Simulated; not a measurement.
**NiO2: how settings move the results**

Aim, for NiO2: sweep the set of potentials.

Program: an electronic-structure code. Level of theory: DFT PBE, scalar-relativistic, plane waves, PAW for the base; runs at other levels say so in their headings and inputs. These are calculated values, not measurements.

1 further run of the same task is left out (set aside as unsound or not needed).

**1. The system as given**

It takes space group C2/m (No. 12, monoclinic). The conventional cell has a = 4.875 Å, b = 2.814 Å, c = 4.802 Å, α = 90.00°, β = 109.55°, γ = 90.00°. Ni (site symmetry 2/m) has 6 O at 1.92 to 1.95 Å as nearest neighbours. O (site symmetry m) has 3 Ni at 1.92 to 1.95 Å as nearest neighbours.

Cell or atoms stand a little off a more symmetric structure (R-3m at a tolerance of 0.3 Å), so results at this geometry aren't those of that ideal crystal.

Coordinates:

```cif
data_structure
_symmetry_space_group_name_H-M 'C2/m'
_symmetry_Int_Tables_number 12
_cell_length_a 4.8754
_cell_length_b 2.8141
_cell_length_c 4.8023
_cell_angle_alpha 90.000
_cell_angle_beta 109.554
_cell_angle_gamma 90.000
_cell_volume 62.09
loop_
_atom_site_label
_atom_site_type_symbol
_atom_site_symmetry_multiplicity
_atom_site_Wyckoff_symbol
_atom_site_fract_x
_atom_site_fract_y
_atom_site_fract_z
_atom_site_occupancy
Ni1 Ni 2 a 0.00000 0.00000 0.00000 1
O1 O 4 i 0.73800 0.00000 0.23100 1
```

The structure comes from the Crystallography Open Database; it is used as listed.

**2. The base run, which the others are set against**

input.yaml reads:

```yaml
crystal:
  lattice:
    - [2.4377, -1.40705, 0.0]
    - [2.4377, 1.40705, 0.0]
    - [-1.60732, 0.0, 4.52531]
  atoms:
    - { symbol: Ni, position: [0.0, 0.0, 0.0] }
    - { symbol: O, position: [0.738, 0.738, 0.231] }
    - { symbol: O, position: [0.262, 0.262, 0.769] }
basis:
  ecutwfc: 420
kpoints:
  mp_grid: { grid: [12, 12, 6] }
hamiltonian:
  xc: pbe
scf:
  occupations: { method: gaussian, width: 0.02 }
output:
  forces: true
  stress: true
  eigenvalues: true
  populations: true
  write_density: true
  write_potential: true
  elf: true
  volumetric_format: npy
```

Its results, from an earlier run: -2323.8481 eV/atom at zero smearing, pressure -10.00 GPa, largest force 1.766 eV/Å, gap on the mesh 0.75 eV, in 8 SCF cycles and 25 s.

**3. Set of potentials set to PAW (harder set)**

input.yaml: that of step 2 with these lines changed.

```diff
@@ -9,4 +9,3 @@
     - { symbol: O, position: [0.262, 0.262, 0.769] }
-basis:
-  ecutwfc: 420
+basis: {}
 kpoints:
@@ -15,2 +14,3 @@
   xc: pbe
+  pseudopotentials: { kind: paw, source: dft }
 scf:
@@ -21,6 +21 @@
   eigenvalues: true
-  populations: true
-  write_density: true
-  write_potential: true
-  elf: true
-  volumetric_format: npy
```

Run with:

```console
> dft run input.yaml --threads 1 --pin off --max-ram 2560MiB --backend cpu --events-out ev --progress --plain --runs-dir out
```

Standard output (excerpt; [...] marks lines left out):

```text
Warning: RAYON_NUM_THREADS=1 ignored (pool sized by the plan → 1); use --threads N
[...]
Pseudopotentials: kind: paw
Pseudopotential: Ni, paw, valence charge 18, recommended cutoff 920 eV (normal), Ni.paw
Pseudopotential: O, paw, valence charge 6, recommended cutoff 930 eV (normal), O.paw
Functional definition: PBE
[...]
Crystal: 3 atoms, lattice volume = 31.043 Å³
Basis set: ecut = 930 eV, 1967 PW (Γ), exchange–correlation on 64×64×108 points (8 copies of the dense FFT grid, shifted against one another)
Bands: 19, of which v1, the nominal top of the filled ones, is band 15 counted from 1 (14 counted from 0)
Symmetry: 4 space group operations
Space group: C2/m (ITA 12), of the structure as read, at distance tolerance 3.1e-5 Å
k-points: 242 of 864
[...]
SCF iter   1: F=—  HF=-6977.218932 eV  |F-HF|=—  |Δ(HF+E_count)|=         —  Δρ=3.73e-1  dr2=4.26e1  ethr=3.10e-3  ⟨swp⟩=5.5  Hψ=20037  notcnv=0
[...]
SCF iter  10: F=-6971.528835 eV  HF=-6971.528835 eV  |F-HF|=1.14e-8  |Δ(HF+E_count)|=   1.58e-7  Δρ=7.23e-6  dr2=1.25e-8  ethr=3.33e-10  ⟨swp⟩=3.8  Hψ=18826  notcnv=0
[...]
SCF converged after 10 iterations
Free energy (F): -6971.528835 eV
[...]
E sigma→0 (E₀):  -6971.528835 eV
Fermi energy:    7.876586 eV
[...]
--- Forces (eV/Å), atoms counted from 1 ---
  atom   1  Ni     0.00000000     0.00000000     0.00000000
  atom   2  O      0.21731815     0.00000000    -1.75698558
  atom   3  O     -0.21731815    -0.00000000     1.75698558
[...]
--- Stress (GPa, compression-positive) ---
       -8.280263      -0.000000       2.279399
       -0.000000      -6.938533       0.000000
        2.279400       0.000000     -14.878999
  P = ⅓ Tr σ = -10.0326 GPa (-100.326 kbar)
--- Band table (eV; the first three rows and the last of 242) ---
  k-point 0: bands = ["-96.4992", "-56.8844", "-56.8542", "-56.7611", "-11.4676", "-9.5027", "1.8363", "2.8284", "2.9078", "5.5813", "5.6225", "6.6922", "6.7606", "6.8835", "7.0928", "9.3685", "9.4855", "14.8497", "18.4528"]
[...]
```

It took 64 s on 1 thread of Intel Xeon at 2.50GHz (Skylake/Cascade Lake), shared host; peak memory 0.66 GiB.

Result: -2323.8429 eV/atom at zero smearing, pressure -10.03 GPa, largest force 1.770 eV/Å and a gap of 0.76 eV on the mesh.

**4. Set of potentials: norm-conserving potentials**

input.yaml: that of step 3 with these lines changed.

```diff
@@ -14,3 +14,3 @@
   xc: pbe
-  pseudopotentials: { kind: paw, source: dft }
+  pseudopotentials: { kind: nc }
 scf:
```

Run with:

```console
> dft run input.yaml --threads 1 --pin off --max-ram 2560MiB --backend cpu --events-out ev --progress --plain --runs-dir out
```

Standard output (excerpt; [...] marks lines left out):

```text
Warning: RAYON_NUM_THREADS=1 ignored (pool sized by the plan → 1); use --threads N
[...]
Pseudopotentials: kind: nc
Pseudopotential: Ni, nc, valence charge 18, recommended cutoff 1400 eV (normal), Ni.nc.paw
Pseudopotential: O, nc, valence charge 6, recommended cutoff 1240 eV (normal), O.nc.paw
[... 1 set-up line as earlier in the session ...]
[...]
Crystal: 3 atoms, lattice volume = 31.043 Å³
Basis set: ecut = 1400 eV, 3695 PW (Γ), exchange–correlation on 72×72×120 points (8 copies of the dense FFT grid, shifted against one another)
Bands: 19, of which v1, the nominal top of the filled ones, is band 15 counted from 1 (14 counted from 0)
[... 2 set-up lines as earlier in the session ...]
k-points: 242 of 864
[...]
SCF iter   1: F=—  HF=-5567.587846 eV  |F-HF|=—  |Δ(HF+E_count)|=         —  Δρ=4.10e-1  dr2=4.49e1  ethr=3.10e-3  ⟨swp⟩=6.7  Hψ=24040  notcnv=0
[...]
SCF iter   9: F=-5561.501702 eV  HF=-5561.501702 eV  |F-HF|=3.86e-8  |Δ(HF+E_count)|=   1.80e-8  Δρ=1.63e-5  dr2=4.99e-8  ethr=3.33e-10  ⟨swp⟩=4.9  Hψ=21163  notcnv=0
[...]
SCF converged after 9 iterations
Free energy (F): -5561.501702 eV
[...]
E sigma→0 (E₀):  -5561.501702 eV
Fermi energy:    7.745051 eV
[...]
--- Forces (eV/Å), atoms counted from 1 ---
  atom   1  Ni     0.00000000     0.00000000     0.00000000
  atom   2  O      0.21105668     0.00000000    -1.75509870
  atom   3  O     -0.21105668    -0.00000000     1.75509870
[...]
--- Stress (GPa, compression-positive) ---
       -8.011817      -0.000000       2.214585
       -0.000000      -6.750886       0.000000
        2.214585       0.000000     -14.971730
  P = ⅓ Tr σ = -9.9115 GPa (-99.115 kbar)
--- Band table (eV; the first three rows and the last of 242) ---
  k-point 0: bands = ["-96.6134", "-56.9936", "-56.9609", "-56.8711", "-11.6222", "-9.6562", "1.7190", "2.6648", "2.7483", "5.5308", "5.5677", "6.5307", "6.5991", "6.8300", "6.9360", "9.2004", "9.3139", "14.6897", "18.3146"]
[...]
```

Wall time 77 s (1 thread of Intel Xeon at 2.50GHz (Skylake/Cascade Lake), shared host); peak memory 0.73 GiB.

This run gives -1853.8339 eV/atom at zero smearing, pressure -9.91 GPa, largest force 1.768 eV/Å and a gap of 0.66 eV on the mesh.

**5. Summary: the set of potentials**

The atoms stay where they are; pressure is positive in compression.

| set of potentials | cutoff (eV) | gap on the mesh (eV) | pressure (GPa) | largest force (eV/Å) | CPU time | time against the first |
| --- | --- | --- | --- | --- | --- | --- |
| PAW (default set) | 420 | 0.75 | -10.0 | 1.766 | 24 s | 1 |
| PAW (harder set) | 930 | 0.76 | -10.0 | 1.770 | 63 s | 2.6 |
| norm-conserving potentials | 1400 | 0.66 | -9.9 | 1.768 | 77 s | 3.2 |

Times: CPU seconds on a shared machine, a rough guide.

**6. Results**

| quantity | value |
| --- | --- |
| gap on the mesh (eV) by set of potentials | PAW (default set): 0.75; PAW (harder set): 0.76; norm-conserving potentials: 0.66 |

In words: The gap on the mesh runs from 0.66 eV (norm-conserving potentials) to 0.76 eV (PAW (harder set)). The sets of potentials differ by 0.1 GPa in pressure; their total energies have different zeros and cannot be compared. The listed cell is far from this method's equilibrium (-10.0 GPa, forces up to 1.77 eV/Å), so its values are not those of the relaxed crystal.
